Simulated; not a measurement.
# CdF2: response to strain, part 2 of 2

Aim: deform CdF2 (equal xx and yy strain of -2 %) and compute stress, forces and field gradients with LAPW, PAW and all-electron datasets made for the crystal.

DFT LDA; a database cell (COD). «Crystal datasets» are all-electron PAW datasets made for this crystal. The steps go on from the part before.

## Step 5: Datasets made for this crystal

input.yaml reads:

```yaml
crystal:
  lattice:
    - [0.0, 2.64012, 2.694]
    - [2.64012, 0.0, 2.694]
    - [2.64012, 2.64012, 0.0]
  atoms:
    - { symbol: Cd, position: [0.0, 0.0, 0.0] }
    - { symbol: F, position: [0.25, 0.25, 0.25] }
    - { symbol: F, position: [0.75, 0.75, 0.75] }
kpoints:
  mp_grid: { grid: [8, 8, 8] }
scf:
  occupations: { method: fermi_dirac, width: 0.02 }
hamiltonian:
  xc: lda
  pseudopotentials: { kind: all_electron, datasets: crystal }
output:
  forces: true
  stress: true
  eigenvalues: true
  efg: { contact_densities: true }
```

Started as:

```console
> dft run input.yaml --threads 1 --pin off --max-ram 4096MiB --backend cpu --events-out ev --progress --plain --runs-dir out
```

The log of the run:

```text
hamiltonian.pseudopotentials.datasets: crystal makes datasets for this crystal and solves the spheres of its atoms anew in each pass: cutoff 340.0 eV, the density's 1360.0 eV; for an error of 0.50 meV an atom under PBE, 1.5 meV for the cell; an energy difference from a run of another recipe may be off by several times the error for the cell, under r2SCAN by more, where some 0.1 meV an atom stays at smaller errors; F in spheres of 1.037 Å, 7 of its electrons in bands; Cd in spheres of 1.259 Å, 12 of its electrons in bands, 8 on its site; only band paths and densities of states list, in semicore columns, the levels of the semicore shells that are solved separately: 4s of Cd, 4p of Cd
Cd: output.efg is read without spin–orbit coupling, which moves field gradients at and beside such atoms by some per cent and up to a factor of two; PAW files take it under magnetization.noncollinear and magnetization.spin_orbit
Engine: dft
Pseudopotentials: kind: all_electron
Pseudopotential: Cd, paw, valence charge 20, recommended cutoff 340 eV (normal), Koelling and Harmon's equation, gaussian nucleus
Pseudopotential: F, paw, valence charge 7, recommended cutoff 340 eV (normal), Koelling and Harmon's equation, gaussian nucleus
Functional definition: SPW92
  exchange = slater_x
  correlation = pw_c
Crystal: 3 atoms, lattice volume = 37.556 Å³
Basis set: ecut = 340 eV, 533 PW (Γ)
Bands: 17, of which v1, the nominal top of the filled ones, is band 13 counted from 1 (12 counted from 0)
Symmetry: 16 space group operations
Space group: I4/mmm (ITA 139), of the structure as read, at distance tolerance 3.3e-5 Å
k-points: 59 of 512
Non-local potential: Cd, projectors of the file, l = 0: 1, l = 1: 1, l = 2: 2
Non-local potential: F, projectors of the file, l = 0: 2, l = 1: 2
PAW form: soft (Blöchl's): semilocal exchange-correlation on the pseudo side does not see the compensation charge
PAW one-centre angular grid: Cd, 590 points (default); XC on its mesh's 1839 points in the sphere
PAW one-centre angular grid: F, 110 points (default); XC on its mesh's 1941 points in the sphere
Initial density: superposition of atomic densities (neutral atoms: chi_scale 0, normalization atom)
Initial wavefunctions: pseudopotential atomic-orbital guess
Functional: x = slater, c = lda
iter 1 solved again at ethr=1.55e-2 eV; its pass at ethr=1.00e-1 eV (dr2=4.04e0 eV) is discarded
SCF iter   1: F=—  HF=-157509.765614 eV  |F-HF|=—  |Δ(HF+E_count)|=         —  Δρ=1.07e-1  dr2=4.11e0  ethr=1.55e-2  ⟨swp⟩=2.0  Hψ=5215  notcnv=0
preconditioner: auto → none  [insulator: Δε(μ)=3.830 eV  Ē_g=16.859 eV  σ=0.020 eV  W_gap=1.00  n_scr=14 (ndim 8)  ℏωp=30.9 eV  f_vac=0.044  D(μ)=0.00/eV (n_scr^D=0)  ε∞_Penn≈4.4]
SCF iter   2: F=—  HF=-157508.773456 eV  |F-HF|=—  |Δ(HF+E_count)|=   9.92e-1  Δρ=6.38e-2  dr2=7.93e-1  ethr=1.55e-2  ⟨swp⟩=3.0  Hψ=2678  notcnv=0
iter 3 solved again at ethr=2.51e-4 eV; its pass at ethr=3.05e-3 eV (dr2=6.53e-2 eV) is discarded
SCF iter   3: F=—  HF=-157508.444812 eV  |F-HF|=—  |Δ(HF+E_count)|=   3.29e-1  Δρ=1.45e-2  dr2=6.59e-2  ethr=2.51e-4  ⟨swp⟩=2.0  Hψ=5143  notcnv=0  defer=1
SCF iter   4: F=—  HF=-157508.427456 eV  |F-HF|=—  |Δ(HF+E_count)|=   1.74e-2  Δρ=3.06e-3  dr2=2.59e-3  ethr=2.51e-4  ⟨swp⟩=3.0  Hψ=2188  notcnv=0  defer=1
SCF iter   5: F=—  HF=-157508.429123 eV  |F-HF|=—  |Δ(HF+E_count)|=   1.67e-3  Δρ=7.62e-4  dr2=2.09e-4  ethr=9.97e-6  ⟨swp⟩=3.0  Hψ=2471  notcnv=0  defer=1
SCF iter   6: F=—  HF=-157508.429048 eV  |F-HF|=—  |Δ(HF+E_count)|=   7.51e-5  Δρ=1.55e-4  dr2=2.89e-6  ethr=8.03e-7  ⟨swp⟩=2.3  Hψ=2402  notcnv=0  defer=1
SCF iter   7: F=-157508.429046 eV  HF=-157508.429046 eV  |F-HF|=3.00e-9  |Δ(HF+E_count)|=   2.46e-6  Δρ=2.02e-5  dr2=2.23e-8  ethr=1.11e-8  ⟨swp⟩=3.0  Hψ=2320  notcnv=0
SCF 1 converged in 7 iterations: F = -157508.429049 eV  dr2 = 2.23e-8
  Residual-converged pass: ⟨swp⟩=3.2  Hψ=2321  notcnv=0  max |occ|·‖R‖ = 6.4e-6 eV (tolerance 6.5e-6 eV)  dr2=2.29e-8  dr2_onsite=7.74e-8  max |Δocc| = 0.0e0
SCF converged after 7 iterations
Free energy (F): -157508.429049 eV
Harris-Foulkes:  -157508.429049 eV  (|F-HF|=3.00e-9)
Internal energy: -157508.429049 eV  (E = F + TS)
E sigma→0 (E₀):  -157508.429049 eV
Past the cutoff: the bands carry plane waves up to 1.75 times it, of which those up to 1.5 times it add -0.000323 eV an atom, each by itself; the spheres take 0.000415 eV an atom off the energy for waves past 1.75 times it
By the cutoff:   a pressure is off by up to 0.011 GPa (1.2 times the spheres' own share and the shells' term, over an atom's volume, and 0.004 GPa: a bound that held against runs at twice the plane waves)
Past the cutoffs: a stress includes 0.0066 GPa for waves and charges beyond them, in addition to the slope of what the spheres take
In the spheres:  the bands' charges fall short by 4.0e-7 e at most (sound up to 1e-3), those of shells solved beside the bands by 2.4e-7 e (sound up to 5e-4)
Fermi energy:    8.810075 eV
--- Per-component energies (eV) ---
  The terms above E_closure are by the made datasets' own strengths, without shells solved beside the bands.
--- Forces (eV/Å), atoms counted from 1 ---
  atom   1  Cd    -0.00000000     0.00000000     0.00000000
  atom   2  F      0.00000000     0.00000000     0.00000000
  atom   3  F     -0.00000000     0.00000000     0.00000000
  max |Σ_I F_I| component: 1.39e-17 eV/Å
--- Stress (GPa, compression-positive) ---
       -0.474163       0.000000       0.000000
        0.000000      -0.474163       0.000000
        0.000000      -0.000000      -2.813889
  P = ⅓ Tr σ = -1.2541 GPa (-12.541 kbar)
  It holds what live shells' own plane waves past their cutoff add
--- PAW observables at the nuclei: V_zz in 10²¹ V/m², potentials from the cell's mean, atoms counted from 1 ---
  atom   1  Cd V_zz =    -0.541122   η = 0.0000   by run symmetry: allowed
            electrostatic potential = -7702.574649 V   contact ρ = 1031601.290273 e/Å³
  atom   2  F  V_zz =    +0.597048   η = 0.0000   by run symmetry: allowed
            electrostatic potential = -738.348821 V   contact ρ = 3086.854030 e/Å³
  atom   3  F  V_zz =    +0.597048   η = 0.0000   by run symmetry: allowed
            electrostatic potential = -738.348821 V   contact ρ = 3086.854030 e/Å³
--- Band table (eV; the first three rows and the last of 59) ---
  k-point 0: bands = ["-13.3859", "-12.0889", "1.5393", "1.5458", "1.5458", "3.0052", "3.0203", "6.0711", "6.2546", "6.2546", "6.8758", "6.8758", "6.9382", "10.2535", "19.7923"]
  k-point 1: bands = ["-13.3273", "-12.1414", "1.6071", "1.6141", "1.7316", "2.9813", "2.9951", "5.6821", "6.0630", "6.1488", "6.7447", "6.8782", "6.9081", "10.8664", "19.0790"]
  k-point 2: bands = ["-13.1682", "-12.2827", "1.7595", "1.7756", "2.2414", "2.9612", "2.9679", "4.9051", "5.7766", "5.8414", "6.1524", "6.9078", "6.9100", "12.2262", "17.9017"]
  k-point 58: bands = ["-12.8639", "-12.4902", "1.6828", "2.6919", "2.6919", "3.1475", "3.3246", "4.0692", "4.0692", "4.1211", "6.6186", "7.2409", "7.2409", "15.4045", "16.9322"]
```

Wall time 9.2 s (1 thread of Arm Neoverse V2, shared host); peak memory 0.54 GiB.

In short: pressure -1.25 GPa; gap on the k mesh 2.92 eV; Vzz Cd1 -0.54 (η = 0.00), F2 0.60 (η = 0.00) (10²¹ V/m²).

## Step 6: Side by side

Stress (GPa, compression positive):

```csv
method,xx,yy,zz,yz,xz,xy
LAPW,-0.47,-0.47,-2.81,0.00,0.00,0.00
PAW,-0.52,-0.52,-2.86,0.00,0.00,0.00
crystal datasets,-0.47,-0.47,-2.81,0.00,0.00,0.00
```

| method | pressure (GPa) | gap on the k mesh (eV) | Vzz Cd1 (10²¹ V/m²) | Vzz F2 (10²¹ V/m²) | SCF cycles, all passes |
| --- | --- | --- | --- | --- | --- |
| LAPW | -1.25 | 2.92 | – | – | 8 |
| PAW | -1.30 | 2.94 | -0.54 | 0.60 | 6 |
| crystal datasets | -1.25 | 2.92 | -0.54 | 0.60 | 7 |

## Step 7: Outcome

The summary covers parts 1 to 2.

| quantity | value |
| --- | --- |
| pressure | LAPW -1.25, PAW -1.30, crystal datasets -1.25 GPa |
| largest shear or deviatoric stress (LAPW) | 1.56 GPa |

The largest part of the stress beyond the pressure is 1.56 GPa in size, in the zz component; the atoms are carried along and not relaxed. No run of the undeformed cell stands beside it, so the pressure holds what the given cell had before the change. PAW: stress within 0.05 GPa of LAPW. Crystal datasets: stress within 0.01 GPa of LAPW.
